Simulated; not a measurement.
# Hf2ScHg3: what a guessed cell relaxes into

The task: take a trial cell of Hf2ScHg3 to zero force and stress.

Computed with an electronic-structure code (DFT PBE, scalar-relativistic, plane waves, PAW, unless a step's input says otherwise).

## (1) The system as given

Symmetry: P6/mmm, No. 191, hexagonal system. Conventional cell: a = 5.774 Å, b = 5.774 Å, c = 4.551 Å, α = 90.00°, β = 90.00°, γ = 120.00°. Hf (site symmetry -6m2) has 6 Hg at 2.82 Å and 3 Sc at 3.33 Å and 3 Hf at 3.33 Å in its first shell of neighbours. Around Sc (site symmetry 6/mmm) lie 6 Hf at 3.33 Å and 12 Hg at 3.68 Å. Hg (site symmetry mmm) is surrounded by 4 Hf at 2.82 Å and 4 Hg at 2.89 Å.

Coordinates:

```
Hf Sc Hg
1.0
     5.77446    0.00000    0.00000
    -2.88723    5.00083    0.00000
     0.00000    0.00000    4.55091
Hf Sc Hg
2 1 3
Direct
  0.66667 0.33333 0.00000
  0.33333 0.66667 0.00000
  0.00000 0.00000 0.00000
  0.50000 0.00000 0.50000
  0.50000 0.50000 0.50000
  0.00000 0.50000 0.50000
```

The cell is invented: species swapped into a database cell of LaGa3Pd2 (P6/mmm, No. 191), with Sc on the La sites, Hg on the Ga sites and Hf on the Pd sites. Its size is a rough estimate.

## (2) A first look at the guess

File input.yaml:

```yaml
crystal:
  lattice:
    - [5.77446414, 0.0, 0.0]
    - [-2.88723207, 5.00083264, 0.0]
    - [0.0, 0.0, 4.55090739]
  atoms:
    - { symbol: Hf, position: [0.66666667, 0.33333333, 0.0] }
    - { symbol: Hf, position: [0.33333333, 0.66666667, 0.0] }
    - { symbol: Sc, position: [0.0, 0.0, 0.0] }
    - { symbol: Hg, position: [0.5, 0.0, 0.5] }
    - { symbol: Hg, position: [0.5, 0.5, 0.5] }
    - { symbol: Hg, position: [0.0, 0.5, 0.5] }
basis:
  ecutwfc: 420
kpoints:
  mp_grid: { grid: [3, 3, 4] }
hamiltonian:
  xc: pbe
scf:
  occupations: { method: gaussian, width: 0.1 }
  lower_state_search: "off"
output:
  forces: true
  stress: true
  eigenvalues: true
```

On the command line:

```bash
dft run input.yaml --threads 1 --pin off --max-ram 2560MiB --backend cpu --events-out ev --progress --plain --runs-dir out
```

Standard output, shortened:

```text
[...]
SCF converged after 7 iterations
Free energy (F): -75017.441872 eV
[...]
E sigma→0 (E₀):  -75017.429220 eV
Entropy (-TS):   -0.025304 eV (-4.217 meV/atom)
Fermi energy:    17.173375 eV
[...]
--- Forces (eV/Å), atoms counted from 1 ---
  atom   1  Hf     0.00000000     0.00000000     0.00000000
  atom   2  Hf     0.00000000    -0.00000000    -0.00000000
  atom   3  Sc    -0.00000000     0.00000000     0.00000000
  atom   4  Hg    -0.00000000     0.00000000     0.00000000
  atom   5  Hg     0.00000000     0.00000000     0.00000000
  atom   6  Hg     0.00000000     0.00000000     0.00000000
[...]
--- Stress (GPa, compression-positive) ---
        7.419324      -0.000000      -0.000000
        0.000000       7.419324      -0.000000
       -0.000000      -0.000000      22.696277
  P = ⅓ Tr σ = 12.5116 GPa (125.116 kbar)
--- Band table (eV; the first three rows and the last of 9) ---
[...]
```

Wall time 9.6 s (1 thread of Arm Neoverse N1, shared host); peak memory 0.44 GiB.

Read-out: pressure 12.5 GPa, largest force 0.00 eV/Å, gap on this mesh none (metal). A cheap, loose relaxation comes first.

[end of part 1 of 3]
